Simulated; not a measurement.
# C4H12MgN2: a spread of methods and bases, part 2 of 2

Gaussian basis; the settings change from run to run. The steps go on from the part before.

**6. BHLYP/aug-cc-pVTZ**

Options: charge +1, multiplicity 2, relativity set to none.

in.yaml reads:

```yaml
crystal:
  periodic: [false, false, false]
  atoms:
    - {symbol: C, position_ang: [2.907626, -0.431342, -0.330819]}
    - {symbol: N, position_ang: [1.663236, -0.873016, 0.239663]}
    - {symbol: C, position_ang: [1.858704, -2.068841, 1.014688]}
    - {symbol: Mg, position_ang: [-0.002174, -0.000215, 0.002788]}
    - {symbol: N, position_ang: [-1.667654, 0.872568, -0.233660]}
    - {symbol: C, position_ang: [-2.596884, 0.589947, -1.294645]}
    - {symbol: C, position_ang: [-2.178271, 1.909330, 0.622650]}
    - {symbol: H, position_ang: [3.666379, -0.206165, 0.438907]}
    - {symbol: H, position_ang: [3.356506, -1.188358, -0.997392]}
    - {symbol: H, position_ang: [2.778259, 0.479753, -0.925985]}
    - {symbol: H, position_ang: [2.258996, -2.901083, 0.409666]}
    - {symbol: H, position_ang: [2.569553, -1.919330, 1.846102]}
    - {symbol: H, position_ang: [0.920271, -2.420682, 1.458082]}
    - {symbol: H, position_ang: [-2.224268, -0.198355, -1.958565]}
    - {symbol: H, position_ang: [-3.577505, 0.252729, -0.915758]}
    - {symbol: H, position_ang: [-2.795029, 1.473544, -1.926215]}
    - {symbol: H, position_ang: [-1.483033, 2.138454, 1.438244]}
    - {symbol: H, position_ang: [-2.356722, 2.853547, 0.079034]}
    - {symbol: H, position_ang: [-3.139888, 1.633214, 1.089514]}
basis:
  gaussian: {orbitals: aug-cc-pVTZ}
total_charge: 1
magnetization: {spin_polarized: true, initial_magnetization: 1}
hamiltonian: {xc: {name: BHLYP}, pseudopotentials: {relativity: none}}
output: {forces: true}
```

Started as:

```bash
dft run in.yaml --threads 2 --pin off --events-out ev --progress --plain --max-ram 20480MiB --backend cuda --devices 0, --max-vram 18GiB
```

Standard output, shortened:

```text
Functional definition: BHLYP
  name "BHLYP"
  cite "Becke, J. Chem. Phys. 98, 1372 (1993) doi:10.1063/1.464304"
  cite "Becke, Phys. Rev. A 38, 3098 (1988) doi:10.1103/PhysRevA.38.3098"
  cite "Lee, Yang & Parr, Phys. Rev. B 37, 785 (1988) doi:10.1103/PhysRevB.37.785"
[...]
2527 factors; their error is unknown
[...]
mean field -12759.28694322 eV, -468.8951466082 hartree, gradient 3.3e-6 eV, S^2 0.757022; 2 other end points of the search recorded, 0 dependent functions left out
[...]
reference -12759.28720993 eV, -468.8951564095 hartree; 31, 30 occupied and 571, 572 virtual orbitals, 2527 factors
Total energy: -12759.28720993 eV, -468.8951564095 hartree
Atom 0 at     2.907626    -0.431342    -0.330819 Å, force     0.593204     0.235956    -0.289121 eV/Å
Atom 1 at     1.663236    -0.873016     0.239663 Å, force    -0.652387     0.343188    -0.093666 eV/Å
[...]
Atom 9 at     2.778259     0.479753    -0.925985 Å, force     0.062437    -0.251385     0.158562 eV/Å
Atom 10 at     2.258996    -2.901083     0.409666 Å, force    -0.184563     0.370328     0.191438 eV/Å
Atom 11 at     2.569553    -1.919330     1.846102 Å, force    -0.300216     0.005068    -0.343034 eV/Å
Atom 12 at     0.920271    -2.420682     1.458082 Å, force     0.272342     0.076232    -0.111087 eV/Å
Atom 13 at    -2.224268    -0.198355    -1.958565 Å, force    -0.076526     0.315199     0.321975 eV/Å
Atom 14 at    -3.577505     0.252729    -0.915758 Å, force     0.561115     0.282021     0.092533 eV/Å
Atom 15 at    -2.795029     1.473544    -1.926215 Å, force     0.215332    -0.257344     0.538868 eV/Å
Atom 16 at    -1.483033     2.138454     1.438244 Å, force    -0.226089    -0.156913    -0.364968 eV/Å
Atom 17 at    -2.356722     2.853547     0.079034 Å, force     0.097949    -0.627419     0.001146 eV/Å
Atom 18 at    -3.139888     1.633214     1.089514 Å, force     0.444019    -0.088146    -0.445407 eV/Å
Dipole moment:    -1.614515     0.846055    -0.229624 e Å
```

Run time: 19 s. Hardware: 1 × H100 (card shared with other runs) with 2 threads of AMD EPYC 7R13, shared host; peak host memory 1.4 GiB.

Largest force 3.078 eV/Å, ⟨S²⟩ 0.757.

**7. SVWN5/STO-3G**

Set apart from the defaults: relativity set to scalar.

in.yaml, as its differences from that of step 6:

```diff
@@ -23,6 +23,4 @@
 basis:
-  gaussian: {orbitals: aug-cc-pVTZ}
-total_charge: 1
-magnetization: {spin_polarized: true, initial_magnetization: 1}
-hamiltonian: {xc: {name: BHLYP}, pseudopotentials: {relativity: none}}
+  gaussian: {orbitals: STO-3G}
+hamiltonian: {xc: {name: SVWN5}, pseudopotentials: {relativity: scalar}}
 output: {forces: true}
```

Started as:

```bash
dft run in.yaml --threads 2 --pin off --events-out ev --progress --plain --max-ram 20480MiB --backend cpu
```

Standard output, shortened:

```text
Functional definition: SVWN5
  name "SVWN5"
  cite "Dirac, Proc. Camb. Phil. Soc. 26, 376 (1930) doi:10.1017/S0305004100016108"
  cite "Slater, Phys. Rev. 81, 385 (1951) doi:10.1103/PhysRev.81.385"
  cite "Vosko, Wilk & Nusair, Can. J. Phys. 58, 1200 (1980) doi:10.1139/p80-159"
[...]
672 factors; integrals over basis functions are off by at most 2.8e-4 eV
[...]
mean field -12526.15226003 eV, -460.3276050251 hartree, gradient 8.0e-5 eV, S^2 0.000000; 0 other end points of the search recorded, 0 dependent functions left out
[...]
reference -12526.15229236 eV, -460.3276062131 hartree; 31, 31 occupied and 20, 20 virtual orbitals, 672 factors
Total energy: -12526.15229236 eV, -460.3276062131 hartree
Relativity: scalar
Atom 0 at     2.907626    -0.431342    -0.330819 Å, force     0.208533     0.161225    -0.155753 eV/Å
[...]
Atom 9 at     2.778259     0.479753    -0.925985 Å, force    -0.083507     0.356506    -0.225527 eV/Å
Atom 10 at     2.258996    -2.901083     0.409666 Å, force     0.252992    -0.466099    -0.182690 eV/Å
Atom 11 at     2.569553    -1.919330     1.846102 Å, force     0.380528    -0.062808     0.407170 eV/Å
Atom 12 at     0.920271    -2.420682     1.458082 Å, force    -0.383650    -0.111829     0.159172 eV/Å
Atom 13 at    -2.224268    -0.198355    -1.958565 Å, force     0.173617    -0.311022    -0.240945 eV/Å
Atom 14 at    -3.577505     0.252729    -0.915758 Å, force    -0.543990    -0.119552     0.069329 eV/Å
Atom 15 at    -2.795029     1.473544    -1.926215 Å, force    -0.222425     0.381981    -0.345628 eV/Å
Atom 16 at    -1.483033     2.138454     1.438244 Å, force     0.293522     0.066352     0.307350 eV/Å
Atom 17 at    -2.356722     2.853547     0.079034 Å, force    -0.184326     0.500783    -0.172919 eV/Å
Atom 18 at    -3.139888     1.633214     1.089514 Å, force    -0.505939    -0.000487     0.242032 eV/Å
Dipole moment:     0.000037     0.000011    -0.000222 e Å
```

Wall time 1.6 s (2 threads of AMD EPYC 7R13, shared host).

Largest force 3.038 eV/Å, dipole 0.00 D.

**8. HSE06/ANO-RCC-VTZP**

Options: multiplicity 3, atoms shaken by 0.03 Å.

in.yaml reads:

```yaml
crystal:
  periodic: [false, false, false]
  atoms:
    - {symbol: C, position_ang: [2.912736, -0.419711, -0.310951]}
    - {symbol: N, position_ang: [1.728974, -0.866167, 0.224324]}
    - {symbol: C, position_ang: [1.866562, -2.087187, 1.025636]}
    - {symbol: Mg, position_ang: [0.005950, -0.059024, -0.033223]}
    - {symbol: N, position_ang: [-1.609418, 0.888029, -0.171918]}
    - {symbol: C, position_ang: [-2.561083, 0.540298, -1.297425]}
    - {symbol: C, position_ang: [-2.193774, 1.903699, 0.650047]}
    - {symbol: H, position_ang: [3.661643, -0.214941, 0.482784]}
    - {symbol: H, position_ang: [3.378873, -1.185938, -0.960656]}
    - {symbol: H, position_ang: [2.743420, 0.474808, -0.926844]}
    - {symbol: H, position_ang: [2.235858, -2.852626, 0.409303]}
    - {symbol: H, position_ang: [2.567337, -1.936572, 1.858996]}
    - {symbol: H, position_ang: [0.905535, -2.400222, 1.512356]}
    - {symbol: H, position_ang: [-2.193928, -0.210531, -1.971407]}
    - {symbol: H, position_ang: [-3.594149, 0.231585, -0.875725]}
    - {symbol: H, position_ang: [-2.696992, 1.461300, -1.883314]}
    - {symbol: H, position_ang: [-1.499054, 2.095866, 1.428728]}
    - {symbol: H, position_ang: [-2.282610, 2.900689, 0.122614]}
    - {symbol: H, position_ang: [-3.155342, 1.649085, 1.161335]}
basis:
  gaussian: {orbitals: ANO-RCC-VTZP}
magnetization: {spin_polarized: true, initial_magnetization: 2}
hamiltonian: {xc: {name: HSE06}}
```

Started as:

```bash
dft run in.yaml --threads 2 --pin off --events-out ev --progress --plain --max-ram 20480MiB --backend cuda --devices 0, --max-vram 18GiB
```

Standard output, shortened:

```text
Functional definition: HSE06
  name "HSE06"
  cite "Heyd, Scuseria & Ernzerhof, J. Chem. Phys. 118, 8207 (2003) doi:10.1063/1.1564060"
  cite "Krukau, Vydrov, Izmaylov & Scuseria, J. Chem. Phys. 125, 224106 (2006) doi:10.1063/1.2404663"
  cite "Heyd & Scuseria, J. Chem. Phys. 120, 7274 (2004) doi:10.1063/1.1668634"
  cite "Ernzerhof & Perdew, J. Chem. Phys. 109, 3313 (1998) doi:10.1063/1.476928"
  cite "Perdew, Burke & Ernzerhof, Phys. Rev. Lett. 77, 3865 (1996) doi:10.1103/PhysRevLett.77.3865"
  parent pbe
[...]
  # The whole range is PBE's own exchange, as in plane waves. The composition of these papers is wPBEh.
[...]
2440 factors; their error is unknown
212 factors; integrals over basis functions are off by at most 5.6e-7 eV
[...]
mean field -12767.58812716 eV, -469.2002094909 hartree, gradient 8.3e-6 eV, S^2 2.010562; 5 other end points of the search recorded, 0 dependent functions left out
reference -12767.58825318 eV, -469.2002141221 hartree; 32, 30 occupied and 350, 352 virtual orbitals, 2440 factors
Total energy: -12767.58825318 eV, -469.2002141221 hartree
Relativity: scalar
```

It took 20 s on 1 × H100 (card shared with other runs) with 2 threads of AMD EPYC 7R13, shared host; peak host memory 1.2 GiB.

⟨S²⟩ 2.011.

**9. RPBE/6-31G***

This run has relativity set to scalar, the search for lower states set to off.

in.yaml reads:

```yaml
crystal:
  periodic: [false, false, false]
  atoms:
    - {symbol: C, position_ang: [2.907626, -0.431342, -0.330819]}
    - {symbol: N, position_ang: [1.663236, -0.873016, 0.239663]}
    - {symbol: C, position_ang: [1.858704, -2.068841, 1.014688]}
    - {symbol: Mg, position_ang: [-0.002174, -0.000215, 0.002788]}
    - {symbol: N, position_ang: [-1.667654, 0.872568, -0.233660]}
    - {symbol: C, position_ang: [-2.596884, 0.589947, -1.294645]}
    - {symbol: C, position_ang: [-2.178271, 1.909330, 0.622650]}
    - {symbol: H, position_ang: [3.666379, -0.206165, 0.438907]}
    - {symbol: H, position_ang: [3.356506, -1.188358, -0.997392]}
    - {symbol: H, position_ang: [2.778259, 0.479753, -0.925985]}
    - {symbol: H, position_ang: [2.258996, -2.901083, 0.409666]}
    - {symbol: H, position_ang: [2.569553, -1.919330, 1.846102]}
    - {symbol: H, position_ang: [0.920271, -2.420682, 1.458082]}
    - {symbol: H, position_ang: [-2.224268, -0.198355, -1.958565]}
    - {symbol: H, position_ang: [-3.577505, 0.252729, -0.915758]}
    - {symbol: H, position_ang: [-2.795029, 1.473544, -1.926215]}
    - {symbol: H, position_ang: [-1.483033, 2.138454, 1.438244]}
    - {symbol: H, position_ang: [-2.356722, 2.853547, 0.079034]}
    - {symbol: H, position_ang: [-3.139888, 1.633214, 1.089514]}
basis:
  gaussian: {orbitals: "6-31G*"}
hamiltonian: {xc: {name: RPBE}, pseudopotentials: {relativity: scalar}}
scf: {lower_state_search: off}
output: {forces: true}
```

Started as:

```bash
dft run in.yaml --threads 2 --pin off --events-out ev --progress --plain --max-ram 20480MiB --backend cpu
```

Standard output, shortened:

```text
Functional definition: RPBE
  name "RPBE"
  cite "Hammer, Hansen & Nørskov, Phys. Rev. B 59, 7413 (1999) doi:10.1103/PhysRevB.59.7413"
  cite "Perdew, Burke & Ernzerhof, Phys. Rev. Lett. 77, 3865 (1996) doi:10.1103/PhysRevLett.77.3865"
[...]
1770 factors; their error is unknown
[...]
mean field -12778.07513385 eV, -469.5855998786 hartree, gradient 1.5e-6 eV, S^2 0.000000; 0 other end points of the search recorded, 0 dependent functions left out
[...]
reference -12778.07519311 eV, -469.5856020563 hartree; 31, 31 occupied and 102, 102 virtual orbitals, 1770 factors
Total energy: -12778.07519311 eV, -469.5856020563 hartree
Relativity: scalar
Atom 0 at     2.907626    -0.431342    -0.330819 Å, force     0.257826     0.115261    -0.134838 eV/Å
Atom 1 at     1.663236    -0.873016     0.239663 Å, force    -0.204251     0.108121    -0.029876 eV/Å
[...]
Atom 11 at     2.569553    -1.919330     1.846102 Å, force     0.263025     0.023234     0.320865 eV/Å
Atom 12 at     0.920271    -2.420682     1.458082 Å, force    -0.351794    -0.120031     0.157951 eV/Å
Atom 13 at    -2.224268    -0.198355    -1.958565 Å, force     0.147518    -0.291436    -0.237600 eV/Å
Atom 14 at    -3.577505     0.252729    -0.915758 Å, force    -0.379623    -0.128886     0.109851 eV/Å
Atom 15 at    -2.795029     1.473544    -1.926215 Å, force    -0.096312     0.313075    -0.256044 eV/Å
Atom 16 at    -1.483033     2.138454     1.438244 Å, force     0.264096     0.075781     0.296010 eV/Å
Atom 17 at    -2.356722     2.853547     0.079034 Å, force    -0.078360     0.368612    -0.174995 eV/Å
Atom 18 at    -3.139888     1.633214     1.089514 Å, force    -0.361857    -0.073119     0.190761 eV/Å
Dipole moment:     0.000033     0.000011    -0.000198 e Å
Checks for a lower state left out: stability, starts, cluster_reference, orbital_swaps, neighbouring_geometries, increment
```

It took 2.5 s on 2 threads of AMD EPYC 7R13, shared host.

Largest force 0.416 eV/Å, dipole 0.00 D.

**10. BHLYP/aug-cc-pVTZ**

Options: D3(BJ) with three-body dispersion, the search for lower states set to full.

in.yaml, as its differences from that of step 9:

```diff
@@ -23,5 +23,5 @@
 basis:
-  gaussian: {orbitals: "6-31G*"}
-hamiltonian: {xc: {name: RPBE}, pseudopotentials: {relativity: scalar}}
-scf: {lower_state_search: off}
+  gaussian: {orbitals: aug-cc-pVTZ}
+hamiltonian: {xc: {name: BHLYP}, dispersion: d3bjatm}
+scf: {lower_state_search: full}
 output: {forces: true}
```

Started as:

```bash
dft run in.yaml --threads 2 --pin off --events-out ev --progress --plain --max-ram 20480MiB --backend cuda --devices 0, --max-vram 18GiB
```

Standard output, shortened:

```text
Functional definition: BHLYP
  name "BHLYP"
  cite "Becke, J. Chem. Phys. 98, 1372 (1993) doi:10.1063/1.464304"
  cite "Becke, Phys. Rev. A 38, 3098 (1988) doi:10.1103/PhysRevA.38.3098"
  cite "Lee, Yang & Parr, Phys. Rev. B 37, 785 (1988) doi:10.1103/PhysRevB.37.785"
[...]
2527 factors; their error is unknown
[...]
mean field -12766.50497432 eV, -469.1604043585 hartree, gradient 2.9e-5 eV, S^2 0.000000; 0 other end points of the search recorded, 0 dependent functions left out
[...]
reference -12766.50528421 eV, -469.1604157465 hartree; 31, 31 occupied and 571, 571 virtual orbitals, 2527 factors
Total energy: -12767.02885393 eV, -469.1796565789 hartree
Atom 0 at     2.907626    -0.431342    -0.330819 Å, force     0.242988     0.069830    -0.100557 eV/Å
Atom 1 at     1.663236    -0.873016     0.239663 Å, force     0.004599    -0.001109    -0.000357 eV/Å
[...]
Atom 9 at     2.778259     0.479753    -0.925985 Å, force     0.027109    -0.261484     0.173167 eV/Å
Atom 10 at     2.258996    -2.901083     0.409666 Å, force    -0.126290     0.256735     0.176239 eV/Å
Atom 11 at     2.569553    -1.919330     1.846102 Å, force    -0.218933    -0.036164    -0.252282 eV/Å
Atom 12 at     0.920271    -2.420682     1.458082 Å, force     0.264391     0.108947    -0.131788 eV/Å
Atom 13 at    -2.224268    -0.198355    -1.958565 Å, force    -0.098514     0.225438     0.196390 eV/Å
Atom 14 at    -3.577505     0.252729    -0.915758 Å, force     0.302440     0.098695    -0.107606 eV/Å
Atom 15 at    -2.795029     1.473544    -1.926215 Å, force     0.069079    -0.265459     0.193725 eV/Å
Atom 16 at    -1.483033     2.138454     1.438244 Å, force    -0.192995    -0.072920    -0.237863 eV/Å
Atom 17 at    -2.356722     2.853547     0.079034 Å, force     0.061494    -0.289407     0.159253 eV/Å
Atom 18 at    -3.139888     1.633214     1.089514 Å, force     0.295122     0.074636    -0.142189 eV/Å
Dipole moment:     0.000040     0.000012    -0.000240 e Å
```

Run time: 7.5 s. Hardware: 1 × H100 (card shared with other runs) with 2 threads of AMD EPYC 7R13, shared host; peak host memory 1.3 GiB.

Largest force 0.336 eV/Å, dipole 0.00 D.

**11. The runs in one table**

| level | charge | multiplicity | geometry | functions | energy (eV) | time |
| --- | --- | --- | --- | --- | --- | --- |
| wB97X/aug-pcseg-2 | -1 | 2 | relaxed | 580 | -12768.872 | 88 s |
| r2SCANh/cc-pVDZ | 1 | 2 | relaxed, point charge | 162 | -12752.878 | 31 s |
| PBEsol/aug-cc-pVDZ | 0 | 3 | shaken | 273 | -12719.511 | 18 s |
| LC-wPBE/ANO-RCC-VTZP | 0 | 1 | shaken | 382 | -12771.613 | 9.5 s |
| BHLYP/aug-cc-pVTZ | 1 | 2 | relaxed | 602 | -12759.287 | 19 s |
| SVWN5/STO-3G | 0 | 1 | relaxed | 51 | -12526.152 | 1.6 s |
| HSE06/ANO-RCC-VTZP | 0 | 3 | shaken | 382 | -12767.588 | 20 s |
| RPBE/6-31G* | 0 | 1 | relaxed | 133 | -12778.075 | 2.5 s |
| BHLYP/aug-cc-pVTZ | 0 | 1 | relaxed | 602 | -12767.029 | 7.5 s |

**12. What came out**

This closing draws on all 2 parts.

| quantity | value |
| --- | --- |
| runs | 9 |
| quickest | SVWN5/STO-3G, 1.6 s |
| slowest | wB97X/aug-pcseg-2, 88 s |
| spread of total energies, same state and geometry | 251.9 eV |
| dipole, same state and geometry | 0.00 to 0.00 D |

Run time spans a factor of 56, from SVWN5/STO-3G to wB97X/aug-pcseg-2. The jobs differ in tasks and options as well as level. The totals spread over 252 eV; they can't be compared across methods or bases. Some of these runs are scalar-relativistic and others not, which shifts the totals of all-electron atoms past neon by eV; core potentials, where a basis has them, take the core out of the total altogether. At the PBE0-D4/def2-TZVP geometry and in the same state, runs without warnings or point charges leave forces up to 3.04 eV/Å (SVWN5/STO-3G), against 16.1 eV/Å where the atoms were moved.
